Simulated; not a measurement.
**AgB2: stress in a strained cell**

Aim: deform AgB2 (zz strain of -2 %) and compute stress, forces and field gradients with LAPW, PAW and all-electron datasets made for the crystal.

Method: DFT PBEsol, scalar-relativistic.

## (1) The starting structure

Symmetry: P6/mmm, No. 191, hexagonal system. The conventional cell has a = 3.000 Å, b = 3.000 Å, c = 3.240 Å, α = 90.00°, β = 90.00°, γ = 120.00°. Ag (site symmetry 6/mmm) has 12 B at 2.37 Å in its first shell of neighbours. Around B (site symmetry -6m2) lie 3 B at 1.73 Å and 6 Ag at 2.37 Å.

Structure file:

```
Ag B
1.0
     3.00000    0.00000    0.00000
    -1.50000    2.59808    0.00000
     0.00000    0.00000    3.24000
Ag B
1 2
Direct
  0.00000 0.00000 0.00000
  0.33333 0.66667 0.50000
  0.66667 0.33333 0.50000
```

Atoms are numbered in the order of the input: Ag1, B2, B3.

## (2) After the deformation

Space group P6/mmm before, P6/mmm after.

## (3) LAPW, all electrons

input.yaml reads:

```yaml
crystal:
  lattice:
    - [3.0000016405, 0.0, 0.0]
    - [-1.5000008203, 2.5980776321, 0.0]
    - [0.0, 0.0, 3.1752]
  atoms:
    - { symbol: Ag, position: [0.0, 0.0, 0.0] }
    - { symbol: B, position: [0.3333333333, 0.6666666667, 0.5] }
    - { symbol: B, position: [0.6666666667, 0.3333333333, 0.5] }
kpoints:
  mp_grid: { grid: [16, 16, 13] }
  band_path:
    path:
      - [0.0, 0.0, 0.0]
      - [0.5, 0.0, 0.0]
      - [0.3333333333, 0.3333333333, 0.0]
      - [0.0, 0.0, 0.0]
      - [0.0, 0.0, 0.5]
      - [0.5, 0.0, 0.5]
      - [0.3333333333, 0.3333333333, 0.5]
      - [0.0, 0.0, 0.5]
      - [0.5, 0.0, 0.5]
    npoints: 5
scf:
  occupations: { method: fermi_dirac, width: 0.05 }
hamiltonian:
  xc: pbesol
  pseudopotentials: { kind: all_electron, lapw: { basis_error: 0.001 } }
output:
  forces: true
  stress: true
  eigenvalues: true
```

The run is started by

```sh
dft run input.yaml --threads 1 --pin off --max-ram 4096MiB --backend cpu --events-out ev --progress --plain --runs-dir out
```

Output, shortened:

```text
LAPW: plane waves up to 9.126 Å⁻¹, error target 1.0e-3 eV per atom; small_component_spin mean_spin; B in spheres of 0.866 Å, 5 of its electrons in bands, Dirac shells []; Ag in spheres of 1.278 Å, 29 of its electrons in bands, Dirac shells []
[...]
Pseudopotentials: kind: all_electron
Pseudopotential: Ag, LAPW, valence charge 29, Koelling and Harmon's equation, gaussian nucleus
Pseudopotential: B, LAPW, valence charge 5, Koelling and Harmon's equation, gaussian nucleus
Functional definition: PBEsol
[...]
Crystal: 3 atoms, lattice volume = 24.748 Å³
Basis set: ecut = 317.31803201965124 eV, 327 PW (Γ), exchange–correlation at level 2
Bands: 24, of which v1, the nominal top of the filled ones, is band 20 counted from 1 (19 counted from 0)
Symmetry: 24 space group operations
Space group: P6/mmm (ITA 191), of the structure as read, at distance tolerance 2.9e-5 Å
k-points: 210 of 3328
[...]
SCF iter   1: F=—  HF=-145935.515947 eV  |F-HF|=—  |Δ(HF+E_count)|=         —  Δρ=1.49e-1  dr2=9.46e0  ethr=2.43e-2  ⟨swp⟩=2.0  Hψ=33720  notcnv=0
[...]
the basis was enlarged: its passes take 188.3 KiB over the memory plan, 1 of 1 planned eigensolver slots
[...]
SCF iter   8: F=-145931.101443 eV  HF=-145931.101443 eV  |F-HF|=6.61e-9  |Δ(HF+E_count)|=   1.69e-7  Δρ=7.61e-6  dr2=9.93e-9  ethr=2.54e-10  ⟨swp⟩=2.0  Hψ=13582  notcnv=0
[...]
NSCF: frozen V_eff on 41 k-points
SCF converged after 8 iterations
Free energy (F): -145931.101443 eV
[...]
E sigma→0 (E₀):  -145931.095705 eV
Entropy (-TS):   -0.011476 eV (-3.825 meV/atom)
Fermi energy:    20.180840 eV
[...]
--- Forces (eV/Å), atoms counted from 1 ---
  atom   1  Ag     0.00000000     0.00000000     0.00000000
  atom   2  B      0.00000000     0.00000000     0.00000000
  atom   3  B     -0.00000000    -0.00000000    -0.00000000
[...]
--- Stress (GPa, compression-positive) ---
       42.631251       0.000000       0.000000
        0.000000      42.631251       0.000000
        0.000000       0.000000      77.138369
  P = ⅓ Tr σ = 54.1336 GPa (541.336 kbar)
--- Band table (eV; the first three rows and the last of 210) ---
  k-point 0: bands = ["-336.2372", "-336.2372", "-336.1939", "-336.1939", "-336.1671", "-151.4300", "-151.4104", "-72.9691", "-36.4861", "-36.4861", "-36.4486", "5.5060", "12.7800", "13.2903", "13.2903", "14.9512", "14.9512", "17.0075", "21.2624", "21.2624", "25.4968", "25.4968", [...]
[...]
```

Wall time 38 s (1 thread of Arm Neoverse V2, shared host); peak memory 0.62 GiB.

Result: pressure 54.13 GPa; no gap.

## (4) PAW with frozen cores

input.yaml reads:

```yaml
crystal:
  lattice:
    - [3.0000016405, 0.0, 0.0]
    - [-1.5000008203, 2.5980776321, 0.0]
    - [0.0, 0.0, 3.1752]
  atoms:
    - { symbol: Ag, position: [0.0, 0.0, 0.0] }
    - { symbol: B, position: [0.3333333333, 0.6666666667, 0.5] }
    - { symbol: B, position: [0.6666666667, 0.3333333333, 0.5] }
kpoints:
  mp_grid: { grid: [16, 16, 13] }
scf:
  occupations: { method: fermi_dirac, width: 0.05 }
hamiltonian:
  xc: pbesol
  pseudopotentials: { kind: paw }
output:
  forces: true
  stress: true
  eigenvalues: true
  efg: { contact_densities: true }
  write_density: true
  write_potential: true
  elf: true
  volumetric_format: npy
```

The run is started by

```sh
dft run input.yaml --threads 1 --pin off --max-ram 4096MiB --backend cpu --events-out ev --progress --plain --runs-dir out
```

Output, shortened:

```text
Ag: output.efg is read without spin–orbit coupling, which moves field gradients at and beside such atoms by some per cent and up to a factor of two; PAW files take it under magnetization.noncollinear and magnetization.spin_orbit
[...]
Pseudopotentials: kind: paw
Pseudopotential: Ag, paw, valence charge 19, recommended cutoff 420 eV (normal)
Pseudopotential: B, paw, valence charge 3, recommended cutoff 420 eV (normal)
[... 1 set-up line as earlier in the session ...]
[...]
Crystal: 3 atoms, lattice volume = 24.748 Å³
Basis set: ecut = 420 eV, 467 PW (Γ), exchange–correlation on 48×48×48 points (8 copies of the dense FFT grid, shifted against one another)
Bands: 17, of which v1, the nominal top of the filled ones, is band 13 counted from 1 (12 counted from 0)
[... 2 set-up lines as earlier in the session ...]
k-points: 210 of 3328
[...]
--- Stress (GPa, compression-positive) ---
       42.722346       0.000000       0.000000
        0.000000      42.722346       0.000000
        0.000000       0.000000      77.195722
  P = ⅓ Tr σ = 54.2135 GPa (542.135 kbar)
--- PAW observables at the nuclei: V_zz in 10²¹ V/m², potentials from the cell's mean, atoms counted from 1 ---
  atom   1  Ag V_zz =    -6.983809   η = 0.0000   by run symmetry: allowed
            electrostatic potential = -7483.607245 V   contact ρ = 946994.228534 e/Å³
  atom   2  B  V_zz =    +2.658328   η = 0.0000   by run symmetry: allowed
            electrostatic potential = -336.478039 V   contact ρ = 482.223783 e/Å³
  atom   3  B  V_zz =    +2.658328   η = 0.0000   by run symmetry: allowed
            electrostatic potential = -336.478039 V   contact ρ = 482.223783 e/Å³
--- Band table (eV; the first three rows and the last of 210) ---
  k-point 0: bands = ["-74.1358", "-37.6575", "-37.6575", "-37.6134", "4.3352", "11.6137", "12.1203", "12.1203", "13.7843", "13.7843", "15.8420", "20.0937", "20.0937", "24.3336", "24.3336", "25.1229", "25.8907"]
[...]
```

Run time: 6.5 s. Hardware: 1 thread of Arm Neoverse V2, shared host; peak memory 0.39 GiB.

In short: pressure 54.21 GPa; no gap; Vzz Ag1 -6.98 (η = 0.00), B2 2.66 (η = 0.00) (10²¹ V/m²).

Density in a lattice plane of the grid's cell (edges 3.00 and 3.00 Å, at 0.500 of the third edge), which holds B.

Ten even steps from ' ' (0.18 e/Å³) to '@' (0.96 e/Å³):
```
        ..::--==**##%%@@@@%%##++==--::..        
      ..::--==**##%%@@@@@@%%**++==::....        
  ....::--==++##%%@@@@@@%%##**++--::....        
..::::--==++############%%##**==--::::..........
::--==++**####**++==++**####**++==--::::......::
====++######**--::::==**%%##**++==------::::----
++**##%%%%##==::::--**##%%%%##**++============++
##%%@@@@%%##==--==**%%@@@@%%####****++++++******
%%@@@@@@%%##****##%%@@@@@@@@%%%%############%%%%
@@@@@@@@%%%%##%%%%@@@@@@@@@@@@@@%%%%##%%%%@@@@@@
%%%%%%############%%%%@@@@@@@@%%##****##%%@@@@@@
##******++++++****####%%@@@@%%**==--==##%%@@@@%%
++++============++**##%%%%##**--::::==##%%%%##**
==----::::------==++**##%%**==::::--**######++==
::::......::::--==++**####**++==++**####**++==--
............::::--==**##%%############++==--::::
          ....::--++**##%%@@@@@@%%##++==--::....
          ....::==++**%%@@@@@@%%##**==--::..    
          ..::--==++##%%@@@@%%##**==--::..      
          ..::--++**%%@@@@@@%%**++--::..        
```
Columns run along the first of these edges and rows up along the second, over one cell in 24 and 20 even steps from the bottom left corner. Atoms in the plane (fractional): B at (0.33, 0.67), B at (0.67, 0.33).

ELF in the same plane.

Ten even steps from ' ' (0.01) to '@' (0.92):
```
  ......::==++##%%@@@@@@@@@@%%%%**++--::....    
....::::--++**##%%%%%%%%%%%%####**==--::........
..::--====++********************++==--::::......
::--==++++++++==--------==++++**++==----::::::::
==++******==--..      ..--==******++====------==
**######++--..        ::==**######**++++====++++
%%%%%%%%++--        ..==**%%%%%%%%##**++++****##
@@@@@@%%++::      ..==**%%@@@@@@%%##******##%%%%
@@@@@@%%++--....::==##@@@@@@@@%%##**++++**##%%@@
@@@@@@%%**==--==++%%@@@@@@@@@@%%++==--==**%%@@@@
@@@@%%##**++++**##%%@@@@@@@@##==::....--++%%@@@@
@@%%%%##******##%%@@@@@@%%**==..      ::++%%@@@@
%%##****++++**##%%%%%%%%**==..        --++%%%%%%
**++++====++++**######**==::        ..--++######
====------====++******==--..      ..--==******++
::::::::::----==++**++++==--------==++++++++==--
........::::--==++********************++====--::
..........::--==**####%%%%%%%%%%%%##**++--::::..
      ....::--++**%%%%@@@@@@@@@@%%##++==::......
    ....::--==**##@@@@@@@@@@@@@@##**==--::....  
```
Columns run along the first of these edges and rows up along the second, over one cell in 24 and 20 even steps from the bottom left corner. Atoms in the plane (fractional): B at (0.33, 0.67), B at (0.67, 0.33).

Both are smooth fields of the valence electrons: close to the nuclei they are not physical.

The highest ELF values outside the cores: 0.92 on the B–B line, 0.9 Å from B.

## (5) Datasets made for this crystal

input.yaml: that of step 4 with these lines changed.

```diff
@@ -15,3 +15,3 @@
   xc: pbesol
-  pseudopotentials: { kind: paw }
+  pseudopotentials: { kind: all_electron, datasets: crystal }
 output:
@@ -21,5 +21 @@
   efg: { contact_densities: true }
-  write_density: true
-  write_potential: true
-  elf: true
-  volumetric_format: npy
```

The run is started by

```sh
dft run input.yaml --threads 1 --pin off --max-ram 4096MiB --backend cpu --events-out ev --progress --plain --runs-dir out
```

Output, shortened:

```text
[...]
Ag: output.efg is read without spin–orbit coupling, which moves field gradients at and beside such atoms by some per cent and up to a factor of two; PAW files take it under magnetization.noncollinear and magnetization.spin_orbit
[...]
[... 1 set-up line as earlier in the session ...]
Pseudopotential: Ag, paw, valence charge 19, recommended cutoff 360 eV (normal), Koelling and Harmon's equation, gaussian nucleus
Pseudopotential: B, paw, valence charge 3, recommended cutoff 360 eV (normal), Koelling and Harmon's equation, gaussian nucleus
[... 1 set-up line as earlier in the session ...]
[...]
Crystal: 3 atoms, lattice volume = 24.748 Å³
Basis set: ecut = 360 eV, 393 PW (Γ), exchange–correlation on 40×40×40 points (8 copies of the dense FFT grid, shifted against one another)
Bands: 13, of which v1, the nominal top of the filled ones, is band 9 counted from 1 (8 counted from 0)
[... 1 set-up line as earlier in the session ...]
[...]
--- Stress (GPa, compression-positive) ---
       42.634412       0.000000       0.000000
        0.000000      42.634412       0.000000
        0.000000       0.000000      77.140486
  P = ⅓ Tr σ = 54.1364 GPa (541.364 kbar)
  It holds what live shells' own plane waves past their cutoff add
--- PAW observables at the nuclei: V_zz in 10²¹ V/m², potentials from the cell's mean, atoms counted from 1 ---
  atom   1  Ag V_zz =    -6.961665   η = 0.0000   by run symmetry: allowed
            electrostatic potential = -7481.585738 V   contact ρ = 946987.779499 e/Å³
  atom   2  B  V_zz =    +2.670388   η = 0.0000   by run symmetry: allowed
            electrostatic potential = -335.681151 V   contact ρ = 482.249126 e/Å³
  atom   3  B  V_zz =    +2.670388   η = 0.0000   by run symmetry: allowed
            electrostatic potential = -335.681151 V   contact ρ = 482.249126 e/Å³
--- Band table (eV; the first three rows and the last of 210) ---
  k-point 0: bands = ["5.5059", "12.7798", "13.2905", "13.2905", "14.9512", "14.9512", "17.0075", "21.2623", "21.2623", "25.4968", "25.4968"]
[...]
```

Wall time 16 s (1 thread of Arm Neoverse V2, shared host); peak memory 0.63 GiB.

Result: pressure 54.14 GPa; no gap; Vzz Ag1 -6.96 (η = 0.00), B2 2.67 (η = 0.00) (10²¹ V/m²).

## (6) Side by side

Stress (GPa, compression positive):

| method | xx | yy | zz | yz | xz | xy |
| --- | --- | --- | --- | --- | --- | --- |
| LAPW | 42.63 | 42.63 | 77.14 | 0.00 | 0.00 | 0.00 |
| PAW | 42.72 | 42.72 | 77.20 | 0.00 | 0.00 | 0.00 |
| crystal datasets | 42.63 | 42.63 | 77.14 | 0.00 | 0.00 | 0.00 |

```
          method  pressure (GPa)  Vzz Ag1 (10²¹ V/m²)  Vzz B2 (10²¹ V/m²)  SCF cycles, by the record's count
            LAPW           54.13                    –                   –                                  8
             PAW           54.21                -6.98                2.66                                  6
crystal datasets           54.14                -6.96                2.67                                  8
```

## (7) What came out

| quantity | value |
| --- | --- |
| pressure | LAPW 54.13, PAW 54.21, crystal datasets 54.14 GPa |
| largest shear or deviatoric stress (LAPW) | 23.00 GPa |

What this shows: The largest part of the stress beyond the pressure is 23.00 GPa in size, in the zz component; the atoms are carried along and not relaxed. No run of the undeformed cell stands beside it, so pressure and stress hold what the given cell had before the change, as far as its symmetry allows. PAW: stress within 0.10 GPa of LAPW. Crystal datasets: stress within 0.01 GPa of LAPW.
